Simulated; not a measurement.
# AlGaN2: a line through an energy map

Aim: follow the energy of AlGaN2 (P-4m2, No. 115; 12 atoms in the cell) along one coordinate, opening across the cut, with the other held at slide along a1 + 0 a2 (3.115 Å) = 0.000.

Computed with an electronic-structure code (DFT LDA, scalar-relativistic, plane waves, PAW, unless a step's input says otherwise).

## (1) Starting point

It takes space group P-4m2 (No. 115, tetragonal). Conventional cell: a = 3.115 Å, b = 3.115 Å, c = 4.384 Å, α = 90.00°, β = 90.00°, γ = 90.00°. Al (site symmetry -4m2) has 4 N at 1.88 Å as nearest neighbours. Ga (site symmetry -4m2) has 4 N at 1.93 Å as nearest neighbours. Around N (site symmetry 2mm) lie 2 Al at 1.88 Å and 2 Ga at 1.93 Å.

As a file:

```
Al Ga N
1.0
     3.11521    0.00000    0.00000
     0.00000    3.11521    0.00000
     0.00000    0.00000    4.38394
Al Ga N
1 1 2
Direct
  0.50000 0.50000 0.50000
  0.00000 0.00000 0.00000
  0.50000 0.00000 0.74007
  0.00000 0.50000 0.25993
```

It goes back to an entry of the Materials Project, which need not be the stable form.

This cell was relaxed beforehand with the same method: volume 10.64 Å³/atom, gap on the mesh 3.06 eV.

## (2) Plan of the line

Rigid slide and opening across a plane, one cut a cell; the plane is (0 0 1) of the conventional cell, and the faces at the cut hold Ga and N.

- slide along a1 + 0 a2 (3.115 Å): 8 values from 0.000 to 0.875, periodic
- opening across the cut: 6 values from −0.25 to 2.80 Å

Nothing else is relaxed (rigid halves). Energies count from the perfect crystal. Points are written as (first, second).

## (3) The run at (0.000, −0.25 Å)

input.yaml

```yaml
crystal:
  lattice:
    - [-3.1152128948, 0.0, 0.0]
    - [0.0, -3.1152128948, 0.0]
    - [0.0, 0.0, 12.9018168298]
  atoms:
    - { symbol: Al, position: [0.5, 0.5, 0.1257571569] }
    - { symbol: Al, position: [0.5, 0.5, 0.4655495288] }
    - { symbol: Al, position: [0.5, 0.5, 0.8053419008] }
    - { symbol: Ga, position: [1.0, 0.0, 0.2956533428] }
    - { symbol: Ga, position: [1.0, 0.0, 0.6354457148] }
    - { symbol: Ga, position: [1.0, 0.0, 0.9752380868] }
    - { symbol: "N", position: [0.5, 0.0, 0.2073324158] }
    - { symbol: "N", position: [0.5, 0.0, 0.5471247878] }
    - { symbol: "N", position: [0.5, 0.0, 0.8869171598] }
    - { symbol: "N", position: [0.0, 0.5, 0.0441818979] }
    - { symbol: "N", position: [0.0, 0.5, 0.3839742699] }
    - { symbol: "N", position: [0.0, 0.5, 0.7237666418] }
basis:
  ecutwfc: 520.0
kpoints:
  mp_grid: { grid: [7, 7, 2] }
hamiltonian:
  xc: lda
  pseudopotentials: { kind: paw, paw: { folder: soft_1 } }
scf:
  occupations: { method: gaussian, width: 0.05 }
output:
  forces: true
  stress: true
  eigenvalues: true
```

The run is started by

```console
$ dft run input.yaml --threads 2 --pin off --max-ram 4096MiB --backend cpu --events-out ev --progress --plain --runs-dir out
```

Standard output, cut to the lines that bear on the results:

```text
Warning: <dir> the record states the generating functional pbe (its physics header spells it `PBE`), which answers neither for hamiltonian.xc's functional nor for the lda family's — results may be inconsistent (PPs are generated against a specific XC)
[...]
Warning: RAYON_NUM_THREADS=2 ignored (pool sized by the plan → 2); use --threads N
[...]
Pseudopotentials: kind: paw
Pseudopotential: Al, paw, valence charge 3, recommended cutoff 420 eV (normal), <dir>
Pseudopotential: Ga, paw, valence charge 13, recommended cutoff 420 eV (normal), <dir>
Pseudopotential: N, paw, valence charge 5, recommended cutoff 420 eV (normal), <dir>
Functional definition: SPW92
[...]
Crystal: 12 atoms, lattice volume = 125.206 Å³
Basis set: ecut = 520 eV, 3363 PW (Γ)
Bands: 51, of which v1, the nominal top of the filled ones, is band 39 counted from 1 (38 counted from 0)
Symmetry: 4 space group operations
Space group: Pmm2 (ITA 25), of the structure as read, at distance tolerance 5.0e-5 Å
k-points: 32 of 98
[...]
SCF iter   1: F=—  HF=-14921.699293 eV  |F-HF|=—  |Δ(HF+E_count)|=         —  Δρ=1.27e-1  dr2=1.99e1  ethr=3.10e-3  ⟨swp⟩=7.3  Hψ=6634  notcnv=0  defer=17
[...]
SCF iter  10: F=-14915.239347 eV  HF=-14915.239347 eV  |F-HF|=2.23e-9  |Δ(HF+E_count)|=   1.71e-8  Δρ=2.24e-6  dr2=6.25e-9  ethr=1.28e-10  ⟨swp⟩=12.1  Hψ=6073  notcnv=0
[...]
SCF converged after 10 iterations
Free energy (F): -14915.239347 eV
[...]
E sigma→0 (E₀):  -14915.239347 eV
Fermi energy:    10.303415 eV
[...]
--- Forces (eV/Å), atoms counted from 1 ---
  atom   1  Al     0.00000000     0.00000000     0.65301887
  atom   2  Al     0.00000000     0.00000000     0.23270331
  atom   3  Al     0.00000000     0.00000000     0.18907375
  atom   4  Ga     0.00000000     0.00000000     0.18972571
  atom   5  Ga     0.00000000     0.00000000     0.20964548
  atom   6  Ga     0.00000000     0.00000000    -3.54466594
  atom   7  N      0.00000000     0.00000000    -0.24218103
  atom   8  N      0.00000000     0.00000000    -0.22315203
[...]
--- Stress (GPa, compression-positive) ---
        2.015907       0.000000       0.000000
        0.000000       7.442900       0.000000
        0.000000       0.000000       5.356859
  P = ⅓ Tr σ = 4.9386 GPa (49.386 kbar)
--- Band table (eV; the first three rows and the last of 32) ---
[...]
```

Wall time 28 s (2 threads of Arm Neoverse N1, shared host); peak memory 0.48 GiB.

On the map this point reads 0.8 J/m².

## (4) Point (0.000, 0.35 Å)

input.yaml

```yaml
crystal:
  lattice:
    - [-3.1152128948, 0.0, 0.0]
    - [0.0, -3.1152128948, 0.0]
    - [0.0, 0.0, 13.5018168298]
  atoms:
    - { symbol: Al, position: [0.5, 0.5, 0.120168702] }
    - { symbol: Al, position: [0.5, 0.5, 0.4448612229] }
    - { symbol: Al, position: [0.5, 0.5, 0.7695537438] }
    - { symbol: Ga, position: [1.0, 0.0, 0.2825149624] }
    - { symbol: Ga, position: [1.0, 0.0, 0.6072074833] }
    - { symbol: Ga, position: [1.0, 0.0, 0.9319000042] }
    - { symbol: "N", position: [0.5, 0.0, 0.1981188817] }
    - { symbol: "N", position: [0.5, 0.0, 0.5228114027] }
    - { symbol: "N", position: [0.5, 0.0, 0.8475039236] }
    - { symbol: "N", position: [0.0, 0.5, 0.0422185222] }
    - { symbol: "N", position: [0.0, 0.5, 0.3669110431] }
    - { symbol: "N", position: [0.0, 0.5, 0.691603564] }
basis:
  ecutwfc: 520.0
kpoints:
  mp_grid: { grid: [7, 7, 2] }
hamiltonian:
  xc: lda
  pseudopotentials: { kind: paw, paw: { folder: soft_1 } }
scf:
  occupations: { method: gaussian, width: 0.05 }
output:
  forces: true
  stress: true
  eigenvalues: true
```

The run is started by

```console
$ dft run input.yaml --threads 2 --pin off --max-ram 4096MiB --backend cpu --events-out ev --progress --plain --runs-dir out
```

Standard output, cut to the lines that bear on the results:

```text
Warning: <dir> the record states the generating functional pbe (its physics header spells it `PBE`), which answers neither for hamiltonian.xc's functional nor for the lda family's — results may be inconsistent (PPs are generated against a specific XC)
[...]
Warning: RAYON_NUM_THREADS=2 ignored (pool sized by the plan → 2); use --threads N
[...]
[... 5 set-up lines as earlier in the session ...]
[...]
Crystal: 12 atoms, lattice volume = 131.029 Å³
Basis set: ecut = 520 eV, 3503 PW (Γ)
Bands: 51, of which v1, the nominal top of the filled ones, is band 39 counted from 1 (38 counted from 0)
[... 1 set-up line as earlier in the session ...]
Space group: Pmm2 (ITA 25), of the structure as read, at distance tolerance 5.1e-5 Å
k-points: 32 of 98
[...]
SCF iter   1: F=—  HF=-14920.992783 eV  |F-HF|=—  |Δ(HF+E_count)|=         —  Δρ=1.20e-1  dr2=1.86e1  ethr=3.10e-3  ⟨swp⟩=7.0  Hψ=6473  notcnv=0  defer=22
[...]
SCF iter  10: F=-14914.997205 eV  HF=-14914.997205 eV  |F-HF|=1.98e-10  |Δ(HF+E_count)|=   1.39e-8  Δρ=2.43e-6  dr2=6.58e-9  ethr=1.28e-10  ⟨swp⟩=10.7  Hψ=5453  notcnv=0
[...]
SCF converged after 10 iterations
Free energy (F): -14914.997205 eV
[...]
E sigma→0 (E₀):  -14914.997205 eV
Fermi energy:    9.770793 eV
[...]
--- Forces (eV/Å), atoms counted from 1 ---
  atom   1  Al    -0.00000000     0.00000000    -1.02959066
  atom   2  Al    -0.00000000     0.00000000    -0.30646031
  atom   3  Al    -0.00000000     0.00000000    -0.25929538
  atom   4  Ga    -0.00000000     0.00000000    -0.23874961
  atom   5  Ga    -0.00000000     0.00000000    -0.27660476
  atom   6  Ga     0.00000000     0.00000000     3.42258047
  atom   7  N      0.00000000     0.00000000     0.35659846
  atom   8  N      0.00000000     0.00000000     0.29026259
[...]
--- Stress (GPa, compression-positive) ---
       -1.078455       0.000000      -0.000000
        0.000000      -2.484029       0.000000
       -0.000000       0.000000      -7.623983
  P = ⅓ Tr σ = -3.7288 GPa (-37.288 kbar)
--- Band table (eV; the first three rows and the last of 32) ---
[...]
```

Run time: 31 s. Hardware: 2 threads of Arm Neoverse N1, shared host; peak memory 0.49 GiB.

On the map this point reads 1.2 J/m².

## (5) The run at (0.000, 0.80 Å)

input.yaml

```yaml
crystal:
  lattice:
    - [-3.1152128948, 0.0, 0.0]
    - [0.0, -3.1152128948, 0.0]
    - [0.0, 0.0, 13.9518168298]
  atoms:
    - { symbol: Al, position: [0.5, 0.5, 0.116292797] }
    - { symbol: Al, position: [0.5, 0.5, 0.4305127296] }
    - { symbol: Al, position: [0.5, 0.5, 0.7447326621] }
    - { symbol: Ga, position: [1.0, 0.0, 0.2734027633] }
    - { symbol: Ga, position: [1.0, 0.0, 0.5876226959] }
    - { symbol: Ga, position: [1.0, 0.0, 0.9018426284] }
    - { symbol: "N", position: [0.5, 0.0, 0.1917287823] }
    - { symbol: "N", position: [0.5, 0.0, 0.5059487149] }
    - { symbol: "N", position: [0.5, 0.0, 0.8201686474] }
    - { symbol: "N", position: [0.0, 0.5, 0.0408568118] }
    - { symbol: "N", position: [0.0, 0.5, 0.3550767443] }
    - { symbol: "N", position: [0.0, 0.5, 0.6692966769] }
basis:
  ecutwfc: 520.0
kpoints:
  mp_grid: { grid: [7, 7, 2] }
hamiltonian:
  xc: lda
  pseudopotentials: { kind: paw, paw: { folder: soft_1 } }
scf:
  occupations: { method: gaussian, width: 0.05 }
output:
  forces: true
  stress: true
  eigenvalues: true
```

The run is started by

```console
$ dft run input.yaml --threads 2 --pin off --max-ram 4096MiB --backend cpu --events-out ev --progress --plain --runs-dir out
```

Standard output, cut to the lines that bear on the results:

```text
Warning: <dir> the record states the generating functional pbe (its physics header spells it `PBE`), which answers neither for hamiltonian.xc's functional nor for the lda family's — results may be inconsistent (PPs are generated against a specific XC)
[...]
Warning: RAYON_NUM_THREADS=2 ignored (pool sized by the plan → 2); use --threads N
[...]
[... 5 set-up lines as earlier in the session ...]
[...]
Crystal: 12 atoms, lattice volume = 135.396 Å³
Basis set: ecut = 520 eV, 3631 PW (Γ)
Bands: 51, of which v1, the nominal top of the filled ones, is band 39 counted from 1 (38 counted from 0)
[... 2 set-up lines as earlier in the session ...]
k-points: 32 of 98
[...]
SCF iter  11: F=-14912.995343 eV  HF=-14912.995343 eV  |F-HF|=3.36e-8  |Δ(HF+E_count)|=   5.28e-8  Δρ=3.11e-6  dr2=4.06e-8  ethr=1.28e-10  ⟨swp⟩=11.7  Hψ=8068  notcnv=0
[...]
SCF converged after 11 iterations
Free energy (F): -14912.995343 eV
[...]
E sigma→0 (E₀):  -14912.994065 eV
Entropy (-TS):   -0.002555 eV (-0.213 meV/atom)
Fermi energy:    9.602373 eV
[...]
--- Forces (eV/Å), atoms counted from 1 ---
  atom   1  Al     0.00000000     0.00000000    -1.93106352
  atom   2  Al     0.00000000     0.00000000    -0.51010171
  atom   3  Al     0.00000000     0.00000000    -0.44944316
  atom   4  Ga     0.00000000     0.00000000    -0.38800883
  atom   5  Ga     0.00000000     0.00000000    -0.50412872
  atom   6  Ga     0.00000000     0.00000000     4.15151592
  atom   7  N      0.00000000     0.00000000     0.63752421
  atom   8  N      0.00000000     0.00000000     0.49370206
[...]
--- Stress (GPa, compression-positive) ---
       -0.607200       0.000000       0.000000
        0.000000      -1.011613       0.000000
        0.000000       0.000000     -11.867483
  P = ⅓ Tr σ = -4.4954 GPa (-44.954 kbar)
--- Band table (eV; the first three rows and the last of 32) ---
[...]
```

Run time: 36 s. Hardware: 2 threads of Arm Neoverse N1, shared host; peak memory 0.5 GiB.

On the map this point reads 4.5 J/m².

## (6) Grid point (0.000, 1.50 Å)

input.yaml

```yaml
crystal:
  lattice:
    - [-3.1152128948, 0.0, 0.0]
    - [0.0, -3.1152128948, 0.0]
    - [0.0, 0.0, 14.6518168298]
  atoms:
    - { symbol: Al, position: [0.5, 0.5, 0.1107368336] }
    - { symbol: Al, position: [0.5, 0.5, 0.4099447062] }
    - { symbol: Al, position: [0.5, 0.5, 0.7091525788] }
    - { symbol: Ga, position: [1.0, 0.0, 0.2603407699] }
    - { symbol: Ga, position: [1.0, 0.0, 0.5595486425] }
    - { symbol: Ga, position: [1.0, 0.0, 0.8587565151] }
    - { symbol: "N", position: [0.5, 0.0, 0.1825688161] }
    - { symbol: "N", position: [0.5, 0.0, 0.4817766887] }
    - { symbol: "N", position: [0.5, 0.0, 0.7809845613] }
    - { symbol: "N", position: [0.0, 0.5, 0.0389048512] }
    - { symbol: "N", position: [0.0, 0.5, 0.3381127238] }
    - { symbol: "N", position: [0.0, 0.5, 0.6373205964] }
basis:
  ecutwfc: 520.0
kpoints:
  mp_grid: { grid: [7, 7, 2] }
hamiltonian:
  xc: lda
  pseudopotentials: { kind: paw, paw: { folder: soft_1 } }
scf:
  occupations: { method: gaussian, width: 0.05 }
output:
  forces: true
  stress: true
  eigenvalues: true
  write_density: true
  write_potential: true
  elf: true
  volumetric_format: npy
```

The run is started by

```console
$ dft run input.yaml --threads 2 --pin off --max-ram 4096MiB --backend cpu --events-out ev --progress --plain --runs-dir out
```

Standard output, cut to the lines that bear on the results:

```text
Warning: <dir> the record states the generating functional pbe (its physics header spells it `PBE`), which answers neither for hamiltonian.xc's functional nor for the lda family's — results may be inconsistent (PPs are generated against a specific XC)
[...]
Warning: RAYON_NUM_THREADS=2 ignored (pool sized by the plan → 2); use --threads N
[...]
[... 5 set-up lines as earlier in the session ...]
[...]
Crystal: 12 atoms, lattice volume = 142.189 Å³
Basis set: ecut = 520 eV, 3803 PW (Γ)
Bands: 51, of which v1, the nominal top of the filled ones, is band 39 counted from 1 (38 counted from 0)
[... 1 set-up line as earlier in the session ...]
Space group: Pmm2 (ITA 25), of the structure as read, at distance tolerance 5.2e-5 Å
k-points: 32 of 98
[...]
SCF iter  11: F=-14910.711981 eV  HF=-14910.711981 eV  |F-HF|=4.59e-9  |Δ(HF+E_count)|=   5.83e-8  Δρ=4.39e-6  dr2=3.59e-8  ethr=1.28e-10  ⟨swp⟩=18.2  Hψ=12437  notcnv=0
[...]
SCF converged after 11 iterations
Free energy (F): -14910.711981 eV
[...]
E sigma→0 (E₀):  -14910.707929 eV
Entropy (-TS):   -0.008104 eV (-0.675 meV/atom)
Fermi energy:    8.383490 eV
[...]
--- Forces (eV/Å), atoms counted from 1 ---
  atom   1  Al    -0.00000000     0.00000000    -1.89599122
  atom   2  Al    -0.00000000     0.00000000    -0.49153300
  atom   3  Al    -0.00000000     0.00000000    -0.39739590
  atom   4  Ga    -0.00000000     0.00000000    -0.37877024
  atom   5  Ga    -0.00000000     0.00000000    -0.48609171
  atom   6  Ga     0.00000000     0.00000000     1.75423118
  atom   7  N      0.00000000     0.00000000     0.67540360
  atom   8  N      0.00000000     0.00000000     0.46614665
[...]
--- Stress (GPa, compression-positive) ---
        0.985329       0.000000      -0.000000
        0.000000      -2.232956       0.000000
       -0.000000       0.000000      -7.129533
  P = ⅓ Tr σ = -2.7924 GPa (-27.924 kbar)
--- Band table (eV; the first three rows and the last of 32) ---
[...]
```

Wall time 40 s (2 threads of Arm Neoverse N1, shared host); peak memory 0.53 GiB.

Density in a lattice plane of the grid's cell (edges 3.12 and 14.65 Å, at 0.000 of the third edge), which holds Ga and N.

Ten even steps from ' ' (0.02 e/Å³) to '@' (42.20 e/Å³):
```
            
            
@@..      ..
            
            
            
            
            
@@          
            
            
            
            
            
%%          
            
            
            
            
            
```
Columns run along the first of these edges and rows up along the second, over one cell in 6 and 20 even steps from the bottom left corner. Atoms in the plane (fractional): Ga at (0.00, 0.26), Ga at (0.00, 0.56), Ga at (0.00, 0.86), N at (0.50, 0.18), N at (0.50, 0.48), N at (0.50, 0.78).

ELF in the same plane.

Values, 12 rows by 6 columns:
```
0.26 0.28 0.25 0.08 0.25 0.28
0.04 0.17 0.56 0.74 0.56 0.17
0.06 0.37 0.75 0.66 0.75 0.37
0.07 0.06 0.07 0.10 0.07 0.06
0.02 0.14 0.20 0.17 0.20 0.14
0.23 0.40 0.79 0.26 0.79 0.40
0.02 0.11 0.54 0.75 0.54 0.11
0.17 0.16 0.09 0.04 0.09 0.16
0.12 0.10 0.39 0.63 0.39 0.10
0.11 0.46 0.73 0.29 0.73 0.46
0.06 0.05 0.11 0.21 0.11 0.05
0.09 0.07 0.04 0.02 0.04 0.07
```
Columns run along the first of these edges and rows up along the second, over one cell in 6 and 12 even steps from the bottom left corner. Atoms in the plane (fractional): Ga at (0.00, 0.26), Ga at (0.00, 0.56), Ga at (0.00, 0.86), N at (0.50, 0.18), N at (0.50, 0.48), N at (0.50, 0.78).

Both are smooth fields of the valence electrons: close to the nuclei they are not physical.

The highest ELF values outside the cores: 0.92 on the N–Al line, 0.8 Å from N; 0.83 in the shell around N, 0.7 Å from N; 0.46 on the Ga–Ga line, 1.6 Å from Ga.

On the map this point reads 8.3 J/m².

(Continued in part 2 of 2.)
